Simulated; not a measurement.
# ZnSe with one H guest: a line through an energy map

One line of a two-coordinate grid on ZnSe with one H guest (9 atoms in the cell, cell charge +1): place of H9 along a1 is varied, at place of H9 along a2 = 0.333.

Computed with an electronic-structure code (DFT LDA, scalar-relativistic, plane waves, PAW, unless a step's input says otherwise).

2 further runs of the same task are left out: 2 set aside as unsound or not needed.

## (1) The system as given

It takes space group P4/nmm (No. 129, tetragonal). Conventional cell: a = 3.982 Å, b = 3.982 Å, c = 5.259 Å, α = 90.00°, β = 90.00°, γ = 90.00°. Around Zn (site symmetry -4m2) lie 4 Se at 2.48 Å and 4 Zn at 2.82 Å. Se (site symmetry 4mm) is surrounded by 4 Zn at 2.48 Å.

Coordinates:

```xyz
4
Lattice="3.9820 0.0000 0.0000 0.0000 3.9820 0.0000 0.0000 0.0000 5.2585" Properties=species:S:1:pos:R:3 pbc="T T T"
Zn    0.0000    0.0000    0.0000
Zn    1.9910    1.9910    0.0000
Se    0.0000    1.9910    1.4706
Se    1.9910    0.0000    3.7879
```

It goes back to an entry of the Materials Project, which need not be the stable form.

It is the result of an earlier relaxation at this level (volume 20.85 Å³/atom; gap on the mesh: 1.56 eV).

## (2) What is varied

Atoms count from 1 in the order of the input.

A guest moved over a lattice plane through the rigid host; the plane is (1 0 1) of the conventional cell, half-way across the widest gap between atomic layers, origin above Zn3.

The axes are (1) place of H9 along a1: 6 values from 0.000 to 0.833, periodic; (2) place of H9 along a2: 6 values from 0.000 to 0.833, periodic.

Nothing else is relaxed (host rigid, guest held in the plane). Points are written as (first, second).

The two vectors of the plane (Å): (-3.982, 0.000, 5.259); (0.000, -3.982, 0.000).

## (3) Point (0/6, 2/6) of the map's two axes

Contents of input.yaml:

```yaml
crystal:
  lattice:
    - [-3.9820046754, -3.9820046754, 0.0]
    - [-3.9820046754, 3.9820046754, 0.0]
    - [3.9820046754, 0.0, -5.2585263399]
  atoms:
    - { symbol: Zn, position: [1.0, 1.0, 1.0] }
    - { symbol: Zn, position: [0.5, 0.5, 1.0] }
    - { symbol: Zn, position: [1.0, 0.5, 1.0] }
    - { symbol: Zn, position: [0.5, 1.0, 1.0] }
    - { symbol: Se, position: [0.1101682683, 0.6101682683, 0.7203365366] }
    - { symbol: Se, position: [0.6101682683, 0.1101682683, 0.7203365366] }
    - { symbol: Se, position: [0.8898317317, 0.8898317317, 0.2796634634] }
    - { symbol: Se, position: [0.3898317317, 0.3898317317, 0.2796634634] }
    - { symbol: H, position: [1.041645934, 0.2083126007, 0.9088740959] }
total_charge: 1
basis:
  ecutwfc: 420
kpoints:
  mp_grid: { grid: [6, 6, 6] }
hamiltonian:
  xc: lda
  pseudopotentials: { kind: paw, paw: { folder: soft_1 } }
scf:
  occupations: { method: gaussian, width: 0.05 }
output:
  forces: true
  stress: true
  eigenvalues: true
  write_density: true
  write_potential: true
  elf: true
  volumetric_format: npy
```

Started as:

```
> dft run input.yaml --threads 4 --pin off --max-ram 8192MiB --backend cpu --events-out ev --progress --plain --runs-dir out
```

Standard output:

```text
Warning: <dir> the record states the generating functional pbe (its physics header spells it `PBE`), which answers neither for hamiltonian.xc's functional nor for the lda family's — results may be inconsistent (PPs are generated against a specific XC)
Warning: <dir> the record states the generating functional pbe (its physics header spells it `PBE`), which answers neither for hamiltonian.xc's functional nor for the lda family's — results may be inconsistent (PPs are generated against a specific XC)
Warning: <dir> the record states the generating functional pbe (its physics header spells it `PBE`), which answers neither for hamiltonian.xc's functional nor for the lda family's — results may be inconsistent (PPs are generated against a specific XC)
Warning: RAYON_NUM_THREADS=4 ignored (pool sized by the plan → 4); use --threads N
Engine: dft, aarch64-unknown-linux-gnu
Pseudopotentials: kind: paw
Pseudopotential: Zn, paw, valence charge 12, recommended cutoff 420 eV (normal), <dir>
Pseudopotential: Se, paw, valence charge 16, recommended cutoff 420 eV (normal), <dir>
Pseudopotential: H, paw, valence charge 1, recommended cutoff 420 eV (normal), <dir>
Functional definition: SPW92
  exchange = slater_x
  correlation = pw_c
Crystal: 9 atoms, lattice volume = 166.762 Å³
Basis set: ecut = 420 eV, 3273 PW (Γ)
Bands: 68, of which v1, the nominal top of the filled ones, is band 56 counted from 1 (55 counted from 0)
Symmetry: 1 space group operations
Space group: P1 (ITA 1), of the structure as read, at distance tolerance 5.5e-5 Å
k-points: 112 of 216 (time reversal used)
Non-local potential: Zn, projectors of the file, l = 0: 2, l = 1: 2, l = 2: 3, l = 3: 1
Non-local potential: Se, projectors of the file, l = 0: 2, l = 1: 2, l = 2: 3, l = 3: 1
Non-local potential: H, projectors of the file, l = 0: 2, l = 1: 1
PAW form: soft (Blöchl's): semilocal exchange-correlation on the pseudo side does not see the compensation charge
PAW frozen core: Zn, regenerated for the run's functional, and the local potential with it (the file was generated under x = pbe(κ = 0.804, μ = 0.2195149727645171), c = pbe(β = 0.06672455060314922))
PAW frozen core: Se, regenerated for the run's functional, and the local potential with it (the file was generated under x = pbe(κ = 0.804, μ = 0.2195149727645171), c = pbe(β = 0.06672455060314922))
PAW one-centre angular grid: Zn, 590 points (default); XC on 64 Gauss nodes
PAW one-centre angular grid: Se, 590 points (default); XC on 64 Gauss nodes
PAW one-centre angular grid: H, 110 points (default); XC on 64 Gauss nodes
Initial density: superposition of atomic densities (chi_scale 0.1, normalization cell, long waves kept (reshape's long-wave potential 0.08 eV rms))
Initial wavefunctions: pseudopotential atomic-orbital guess
Functional: x = slater, c = lda
SCF iter   1: F=—  HF=-34547.911174 eV  |F-HF|=—  |Δ(HF+E_count)|=         —  Δρ=9.45e-2  dr2=1.53e1  ethr=3.10e-3  ⟨swp⟩=6.1  Hψ=31976  notcnv=0  defer=155
preconditioner: auto → Resta (q_TF=auto, 2.553 Å⁻¹)  ε∞=4.7  [insulator: Δε(μ)=0.496 eV  Ē_g=12.710 eV  σ=0.050 eV  W_gap=1.00  n_scr=44 (ndim 8)  ℏωp=24.4 eV  f_vac=0.026  D(μ)=0.00/eV (n_scr^D=0)  ε∞_Penn≈4.7]
SCF iter   2: F=—  HF=-34544.087995 eV  |F-HF|=—  |Δ(HF+E_count)|=    3.82e0  Δρ=1.77e-2  dr2=1.17e0  ethr=3.10e-3  ⟨swp⟩=3.0  Hψ=13778  notcnv=0  defer=671
SCF iter   3: F=—  HF=-34543.549697 eV  |F-HF|=—  |Δ(HF+E_count)|=   5.38e-1  Δρ=1.39e-2  dr2=5.30e-1  ethr=1.05e-3  ⟨swp⟩=2.0  Hψ=13104  notcnv=0  defer=677
SCF iter   4: F=—  HF=-34543.472065 eV  |F-HF|=—  |Δ(HF+E_count)|=   7.76e-2  Δρ=8.42e-3  dr2=7.36e-2  ethr=4.74e-4  ⟨swp⟩=3.0  Hψ=11855  notcnv=0  defer=677
SCF iter   5: F=—  HF=-34543.493479 eV  |F-HF|=—  |Δ(HF+E_count)|=   2.14e-2  Δρ=4.42e-3  dr2=1.93e-2  ethr=6.57e-5  ⟨swp⟩=2.0  Hψ=13089  notcnv=0  defer=687
SCF iter   6: F=—  HF=-34543.484854 eV  |F-HF|=—  |Δ(HF+E_count)|=   8.63e-3  Δρ=1.85e-3  dr2=3.08e-3  ethr=1.72e-5  ⟨swp⟩=2.0  Hψ=13626  notcnv=0  defer=687
SCF iter   7: F=—  HF=-34543.484361 eV  |F-HF|=—  |Δ(HF+E_count)|=   4.94e-4  Δρ=5.45e-4  dr2=3.66e-4  ethr=2.75e-6  ⟨swp⟩=2.1  Hψ=12087  notcnv=0  defer=687
SCF iter   8: F=—  HF=-34543.484605 eV  |F-HF|=—  |Δ(HF+E_count)|=   2.45e-4  Δρ=1.77e-4  dr2=5.35e-5  ethr=3.27e-7  ⟨swp⟩=2.0  Hψ=13089  notcnv=0  defer=687
SCF iter   9: F=—  HF=-34543.484640 eV  |F-HF|=—  |Δ(HF+E_count)|=   3.53e-5  Δρ=4.11e-5  dr2=2.48e-6  ethr=4.78e-8  ⟨swp⟩=2.0  Hψ=13201  notcnv=0  defer=687
SCF iter  10: F=—  HF=-34543.484642 eV  |F-HF|=—  |Δ(HF+E_count)|=   1.65e-6  Δρ=2.92e-5  dr2=8.95e-7  ethr=2.21e-9  ⟨swp⟩=2.0  Hψ=13201  notcnv=0  defer=687
SCF iter  11: F=—  HF=-34543.484642 eV  |F-HF|=—  |Δ(HF+E_count)|=   2.22e-7  Δρ=1.95e-5  dr2=3.54e-7  ethr=7.99e-10  ⟨swp⟩=2.0  Hψ=13201  notcnv=0  defer=687
SCF iter  12: F=-34543.484642 eV  HF=-34543.484642 eV  |F-HF|=8.73e-10  |Δ(HF+E_count)|=   5.17e-8  Δρ=3.23e-6  dr2=2.01e-8  ethr=8.93e-11  ⟨swp⟩=14.6  Hψ=62564  notcnv=0
SCF 1 converged in 12 iterations: F = -34543.484642 eV  dr2 = 2.01e-8
SCF converged after 12 iterations
Free energy (F): -34543.484642 eV
Harris-Foulkes:  -34543.484642 eV  (|F-HF|=8.73e-10)
Internal energy: -34543.484642 eV  (E = F + TS)
E sigma→0 (E₀):  -34543.484642 eV
Fermi energy:    7.900477 eV
--- Per-component energies (eV) ---
  E_band       = -1510.210239
  E_kinetic    = 1042.749505
  E_local      = -19154.235493  (includes V_loc(G=0)·N_el)
  E_nonlocal   = 1883.551173
  E_hartree    = 8876.724000
  E_xc         = -652.303979
  E_vxc        = -571.776721  (∫ρ·V_xc dr)
  E_paw        = -15481.856960  (= ΣΔE_a)
  E_vpaw       = -2463.947134  (= ΣTr[D̂ρ^β])
  E_aug_tail   = -0.003239  (compensation charges beyond the density's cutoff)
  E_ewald      = -11073.207663
  E_core_change = 15.098014  (= ΣΔE_core)
  E_smearing   = -0.000000  (= −TS)
  E_closure    = -0.000000  (closes the sum)
  E_deformation_potential = 13.544393  (in the stress; not in F)
  Σ components = -34543.484642   (vs F -34543.484642, Δ=0.00e0)
--- Forces (eV/Å), atoms counted from 1 ---
  atom   1  Zn     1.69395387    -1.01778793    -0.50377758
  atom   2  Zn    -0.27391306     0.08151012    -0.05448863
  atom   3  Zn    -1.11297534     1.95322384    -0.61478159
  atom   4  Zn     0.08894846    -0.26423964    -0.05908716
  atom   5  Se    -0.01425603    -0.00138782     0.12467024
  atom   6  Se     0.08833424     0.09806435     0.80025902
  atom   7  Se    -0.19464183    -0.20691133    -0.01234918
  atom   8  Se    -0.16462844    -0.16165848    -0.26706183
  atom   9  H     -0.11081704    -0.48081441     0.58663782
  max |Σ_I F_I| component: 2.11e-5 eV/Å
--- Stress (GPa, compression-positive) ---
        3.441534      -2.250402       0.101722
       -2.250402       3.653372      -0.029811
        0.101722      -0.029811       1.417468
  P = ⅓ Tr σ = 2.8375 GPa (28.375 kbar)
--- Band table (eV; the first three rows and the last of 112) ---
  k-point 0: bands = ["-40.1909", "-40.1598", "-40.1588", "-40.1559", "-40.1272", "-40.1272", "-40.0612", "-40.0580", "-40.0346", "-40.0311", "-39.6305", "-39.6285", "-39.6197", "-39.6154", "-39.6097", "-39.5395", "-39.5385", "-39.5377", "-39.5353", "-39.5337", "-6.6580", "-5.3026", "-5.0908", "-4.7715", "-1.6663", "-0.0865", "-0.0379", "-0.0330", "0.0780", "0.0936", "0.2786", "0.2850", "0.3659", "0.4398", "0.4568", "0.6595", "0.7019", "0.7840", "0.8691", "0.9124", "0.9732", "0.9877", "0.9944", "1.1220", "1.9268", "2.9714", "2.9815", "3.7168", "4.0539", "4.1093", "4.3459", "4.6614", "4.7542", "7.2454", "7.5139", "7.5645", "8.2364", "9.0644", "9.6680", "11.0048", "12.5339", "12.7355", "12.8365", "12.9926", "13.1090", "13.3926", "15.6359", "15.8922"]
  k-point 1: bands = ["-40.1909", "-40.1598", "-40.1588", "-40.1559", "-40.1272", "-40.1272", "-40.0612", "-40.0580", "-40.0346", "-40.0311", "-39.6305", "-39.6285", "-39.6197", "-39.6154", "-39.6097", "-39.5395", "-39.5385", "-39.5377", "-39.5353", "-39.5337", "-6.5923", "-5.3582", "-5.0872", "-4.8325", "-1.6504", "-0.1131", "-0.0525", "-0.0282", "0.0797", "0.0907", "0.2753", "0.2841", "0.3654", "0.4299", "0.4509", "0.6301", "0.7059", "0.7686", "0.8681", "0.9023", "0.9723", "0.9843", "0.9960", "1.1171", "1.9553", "2.8305", "2.9583", "3.7775", "4.3424", "4.4303", "4.5017", "4.7785", "4.8592", "6.7410", "7.2881", "7.3665", "8.4898", "9.1318", "10.0750", "10.9660", "11.8078", "12.0086", "12.1283", "12.8868", "13.0009", "13.2002", "16.0797", "16.8022"]
  k-point 2: bands = ["-40.1909", "-40.1598", "-40.1588", "-40.1559", "-40.1272", "-40.1272", "-40.0612", "-40.0580", "-40.0346", "-40.0311", "-39.6305", "-39.6285", "-39.6197", "-39.6154", "-39.6097", "-39.5395", "-39.5385", "-39.5377", "-39.5353", "-39.5337", "-6.4259", "-5.5195", "-5.0778", "-4.9391", "-1.6205", "-0.1529", "-0.0733", "-0.0348", "0.0748", "0.0892", "0.2642", "0.2834", "0.3641", "0.4095", "0.4393", "0.6080", "0.6871", "0.7386", "0.8662", "0.8846", "0.9685", "0.9814", "0.9972", "1.1086", "1.9925", "2.6436", "2.9888", "4.0393", "4.7170", "4.9091", "4.9568", "5.0831", "5.1649", "6.0912", "6.8663", "6.9466", "8.4952", "9.2840", "10.5309", "10.7249", "10.9052", "11.0082", "11.4106", "12.3518", "13.0768", "13.7340", "15.7250", "16.4156"]
  k-point 111: bands = ["-40.1909", "-40.1598", "-40.1588", "-40.1559", "-40.1272", "-40.1272", "-40.0612", "-40.0580", "-40.0346", "-40.0311", "-39.6305", "-39.6285", "-39.6197", "-39.6154", "-39.6097", "-39.5395", "-39.5385", "-39.5377", "-39.5353", "-39.5337", "-5.9906", "-5.6560", "-5.1892", "-5.1380", "-1.5099", "0.0453", "0.0796", "0.1051", "0.1908", "0.2113", "0.2803", "0.2895", "0.3331", "0.3423", "0.6376", "0.6696", "0.7036", "0.7724", "0.7774", "0.7847", "0.8218", "0.8279", "0.8412", "0.8448", "1.3022", "1.8359", "2.4740", "2.7539", "5.0219", "5.1173", "6.0035", "6.2895", "6.4591", "6.4934", "6.7811", "6.8361", "8.4930", "9.7257", "10.2560", "11.1770", "11.4290", "12.9262", "13.0488", "13.2039", "13.3426", "13.5645", "13.9807", "14.2956"]
```

It took 94 s on 4 threads of Arm Neoverse N1, shared host; peak memory 1.1 GiB.

Density in a lattice plane of the grid's cell (edges 5.63 and 5.63 Å, at 0.000 of the third edge), which holds Zn.

Values in e/Å³, 12 rows by 12 columns:
```
 6.54  1.57  0.30  0.18  0.31  1.48  6.04  1.48  0.31  0.18  0.31  1.55
 0.42  0.30  0.19  0.17  0.19  0.30  0.41  0.30  0.19  0.16  0.19  0.31
 0.19  0.18  0.17  0.16  0.16  0.18  0.18  0.18  0.16  0.16  0.17  0.18
 0.43  0.31  0.19  0.17  0.19  0.30  0.43  0.30  0.19  0.16  0.19  0.31
 5.75  1.46  0.31  0.18  0.30  1.40  5.34  1.40  0.30  0.18  0.30  1.46
41.81  6.05  0.42  0.18  0.43  5.34 37.78  5.34  0.43  0.18  0.41  6.03
 5.78  1.51  0.33  0.18  0.31  1.39  5.34  1.40  0.30  0.18  0.30  1.49
 0.56  0.54  0.31  0.19  0.19  0.31  0.43  0.30  0.19  0.16  0.18  0.32
 0.36  0.56  0.35  0.20  0.17  0.18  0.18  0.18  0.17  0.16  0.16  0.20
 0.53  0.51  0.30  0.19  0.19  0.30  0.41  0.31  0.19  0.16  0.18  0.32
 6.57  1.61  0.33  0.18  0.31  1.49  6.04  1.47  0.31  0.18  0.30  1.59
46.41  6.57  0.42  0.18  0.43  5.79 41.91  5.79  0.43  0.18  0.42  6.56
```
Columns run along the first of these edges and rows up along the second, over one cell in 12 and 12 even steps from the bottom left corner. Atoms in the plane (fractional): Zn at (0.00, 0.00), Zn at (0.50, 0.50), Zn at (0.00, 0.50), Zn at (0.50, 0.00).

ELF in the same plane.

Ten even steps from ' ' (0.00) to '@' (0.78):
```
      ..::::::::::..          ..::::--::::..    
    ..::::------::::..      ..::::------::::..  
..::::::--====----::::::..::::::----====--::::..
::::::--==========--::::::::::----========--::::
::------==========----::::::----==========------
::::::--==========--::::::::::----========--::::
..::::::--====----::::::..::::::----====--::::::
    ..::::------::::..      ..::::------::::..  
      ..::::::::::..          ..::::--::::..    
      ..::::::::::..          ..::::::::::..    
      ..::::::::::..          ..::::--::::..    
    ..::::::--::::::..      ..::::------::::..  
::::--====------::::::::..::::::----==--::::::::
==**####**==--------::::::::::--======----::::--
**@@@@@@**==----------::::::----======----::--==
==**####++==--------::::::::::--======----::::::
::::------------::::::::..::::::----==--::::::::
    ..::::::--::::::..      ..::::------::::..  
      ..::::::::::..          ..::::--::::..    
      ..::::::::::..          ..::::::::::..    
```
Columns run along the first of these edges and rows up along the second, over one cell in 24 and 20 even steps from the bottom left corner. Atoms in the plane (fractional): Zn at (0.00, 0.00), Zn at (0.50, 0.50), Zn at (0.00, 0.50), Zn at (0.50, 0.00).

Both are smooth fields of the valence electrons: close to the nuclei they are not physical.

Maxima of ELF outside the ion cores: 0.98 at H; 0.88 beside Se, off the lines to its neighbours, 0.9 Å from Se; 0.80 on the Se–Zn line, 0.8 Å from Se.

## (4) Grid point (1/6, 2/6) of the map's two axes

Edit input.yaml of step 3 so:

```diff
@@ -14,3 +14,3 @@
     - { symbol: Se, position: [0.3898317317, 0.3898317317, 0.2796634634] }
-    - { symbol: H, position: [1.041645934, 0.2083126007, 0.9088740959] }
+    - { symbol: H, position: [1.041645934, 0.2083126007, 0.7422074293] }
 total_charge: 1
@@ -29,5 +29 @@
   eigenvalues: true
-  write_density: true
-  write_potential: true
-  elf: true
-  volumetric_format: npy
```

Started as:

```
> dft run input.yaml --threads 4 --pin off --max-ram 8192MiB --backend cpu --events-out ev --progress --plain --runs-dir out
```

Standard output, shortened:

```text
[...]
SCF converged after 12 iterations
Free energy (F): -34543.484785 eV
[...]
E sigma→0 (E₀):  -34543.483971 eV
Entropy (-TS):   -0.001629 eV (-0.181 meV/atom)
Fermi energy:    7.437483 eV
[...]
--- Forces (eV/Å), atoms counted from 1 ---
  atom   1  Zn     0.02185677    -0.07760052    -0.25606047
  atom   2  Zn    -0.02191455    -0.12094990    -0.26084002
  atom   3  Zn     0.02925847    -0.11076884    -0.25882661
[...]
  atom   5  Se     0.06840128    -0.14190082     0.58283531
  atom   6  Se    -0.01924373    -0.11603827     0.52079903
  atom   7  Se     0.00315670    -0.11370654    -0.36988819
  atom   8  Se     0.00609966    -0.11852000    -0.05291752
[...]
--- Stress (GPa, compression-positive) ---
        0.574313       0.144107      -0.024212
        0.144107       0.242751       1.161913
       -0.024212       1.161913      -0.179577
  P = ⅓ Tr σ = 0.2125 GPa (2.125 kbar)
--- Band table (eV; the first three rows and the last of 112) ---
[...]
```

Wall time 75 s (4 threads of Arm Neoverse N1, shared host); peak memory 1.1 GiB.

[end of part 1 of 3]
